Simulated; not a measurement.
# Molecular dynamics of Li5GeP3

input.yaml

```yaml
crystal:
  lattice:
    - [6.644817, -3.022742, 0.0]
    - [6.644817, 3.022742, 0.0]
    - [-2.81151, 0.0, 8.252736]
  atoms:
    - { symbol: Li, position: [0.66283497, 0.03903229, 0.42741254] }
    - { symbol: Li, position: [0.58842102, -0.01246742, 0.92792849] }
    - { symbol: Li, position: [0.24862817, 0.69295446, 0.72507074] }
    - { symbol: Li, position: [0.28819372, 0.73524616, 0.3069689] }
    - { symbol: Li, position: [0.07528665, 0.3437172, 0.33471912] }
    - { symbol: Li, position: [0.81870397, 0.50155364, 0.02034871] }
    - { symbol: Li, position: [0.06649348, 0.60772036, 0.94996337] }
    - { symbol: Li, position: [0.82698694, 0.1878435, 0.72478691] }
    - { symbol: Li, position: [0.59886403, 0.8763243, 0.60401097] }
    - { symbol: Li, position: [0.73767769, 0.24811839, 0.21662754] }
    - { symbol: Ge, position: [1.06817038, 0.33158705, 0.67333418] }
    - { symbol: Ge, position: [0.3796225, 0.92353681, 0.09867179] }
    - { symbol: P, position: [0.03952388, 0.95661949, -0.03630338] }
    - { symbol: P, position: [0.41489199, 0.27300195, 0.73782392] }
    - { symbol: P, position: [0.95363206, 0.12924465, 0.4699436] }
    - { symbol: P, position: [0.65276315, 0.70441236, 0.31978017] }
    - { symbol: P, position: [0.30044124, 0.29291039, 0.15885769] }
    - { symbol: P, position: [0.72519332, 0.6006025, 0.77205685] }
basis:
  ecutwfc: 420.0
kpoints:
  mp_grid: { grid: [2, 2, 1] }
hamiltonian:
  xc: pbe
scf:
  occupations: { method: fermi_dirac, width: 0.05 }
  lower_state_search: "off"
md:
  timestep: 1
  n_steps: 350
  ensemble: nvt_langevin
  temperature: 1920.0
  initial_velocities: maxwell_boltzmann
  seed: 111323
  friction: 0.01
```

Run as:

```bash
$ dft run input.yaml --threads 1 --pin off --max-ram 3072MiB --backend cpu --events-out ev --progress --plain --runs-dir out
```

It goes on from the last frame of an earlier run, with new velocities.

Output, in part (step lines):

```
md step     0: t =     0.00 fs  T =  1813.3 K  F+E_penalty+E_count = -15177.32843860 eV  E_kin = 4.219046 eV  (10 SCF iters)
md step     1: t =     1.00 fs  T =  1803.3 K  F+E_penalty+E_count = -15177.37607222 eV  E_kin = 4.195812 eV  (8 SCF iters)
md step     2: t =     2.00 fs  T =  1833.9 K  F+E_penalty+E_count = -15177.40867348 eV  E_kin = 4.266821 eV  (8 SCF iters)
md step     3: t =     3.00 fs  T =  1808.4 K  F+E_penalty+E_count = -15177.41912567 eV  E_kin = 4.207622 eV  (8 SCF iters)
md step     4: t =     4.00 fs  T =  1791.0 K  F+E_penalty+E_count = -15177.41048255 eV  E_kin = 4.167145 eV  (8 SCF iters)
md step     5: t =     5.00 fs  T =  1681.4 K  F+E_penalty+E_count = -15177.39086697 eV  E_kin = 3.912152 eV  (6 SCF iters)
md step     6: t =     6.00 fs  T =  1553.8 K  F+E_penalty+E_count = -15177.36614009 eV  E_kin = 3.615082 eV  (5 SCF iters)
md step     7: t =     7.00 fs  T =  1437.4 K  F+E_penalty+E_count = -15177.33398627 eV  E_kin = 3.344420 eV  (5 SCF iters)
[... lines left out ...]
md step   350: t =   350.00 fs  T =  1792.5 K  F+E_penalty+E_count = -15174.86499304 eV  E_kin = 4.170551 eV  (11 SCF iters)
```

The steps, from the saved trajectory:

| time (fs) | T (K) | potential energy less start (eV) |
| --- | --- | --- |
| 0.0 | 1813 | 0.000 |
| 11.0 | 1423 | 0.196 |
| 22.0 | 1000 | 0.998 |
| 33.0 | 1131 | 1.238 |
| 44.0 | 1595 | 0.760 |
| 55.0 | 1544 | 1.230 |
| 66.0 | 1866 | 0.957 |
| 77.0 | 1917 | 1.430 |
| 88.0 | 2193 | 1.751 |
| 99.0 | 2358 | 1.322 |
| 110.0 | 2139 | 1.953 |
| 121.0 | 2284 | 1.786 |
| 132.0 | 2087 | 1.667 |
| 143.0 | 1800 | 1.888 |
| 154.0 | 1572 | 2.367 |
| 165.0 | 1755 | 2.236 |
| 176.0 | 2267 | 2.660 |
| 187.0 | 2464 | 3.157 |
| 198.0 | 2506 | 3.028 |
| 209.0 | 2351 | 3.308 |
| 220.0 | 2108 | 3.260 |
| 231.0 | 2416 | 2.627 |
| 242.0 | 1672 | 3.503 |
| 253.0 | 1532 | 3.471 |
| 264.0 | 1923 | 2.477 |
| 275.0 | 1490 | 2.815 |
| 286.0 | 1411 | 3.140 |
| 297.0 | 1213 | 2.856 |
| 308.0 | 1504 | 2.784 |
| 319.0 | 1599 | 2.604 |
| 330.0 | 1915 | 2.302 |
| 341.0 | 1683 | 2.816 |

All steps were run. A run of 0.35 ps of so small a system gives no equilibrium averages. Limits of this set-up: coarse k mesh.

Mean squared displacements from the first frame to the last, about the centre of mass: Li 3.14 Å², Ge 0.21 Å², P 0.44 Å².

Last frame:

```xyz
18
Lattice="6.6448 -3.0227 0.0000 6.6448 3.0227 0.0000 -2.8115 0.0000 8.2527" Properties=species:S:1:pos:R:3
Li 4.533 -3.298 3.436
Li 2.520 0.132 7.670
Li 5.829 0.568 4.756
Li 7.066 2.032 2.324
Li 2.385 1.521 2.435
Li 11.493 -0.106 0.283
Li 5.678 2.757 6.579
Li 5.637 -0.037 7.869
Li 9.369 2.081 5.870
Li 6.431 -0.820 1.825
Ge 8.011 -1.055 5.149
Ge 9.239 2.176 0.733
P 7.675 3.717 0.252
P 3.466 1.275 5.864
P 6.607 -2.146 3.746
P 8.697 0.606 2.105
P 4.783 0.681 1.655
P 7.148 0.886 6.503
```

Time of the run: 21 min on 1 thread of Arm Neoverse V2, with other jobs on the host, peak memory 0.66 GiB.
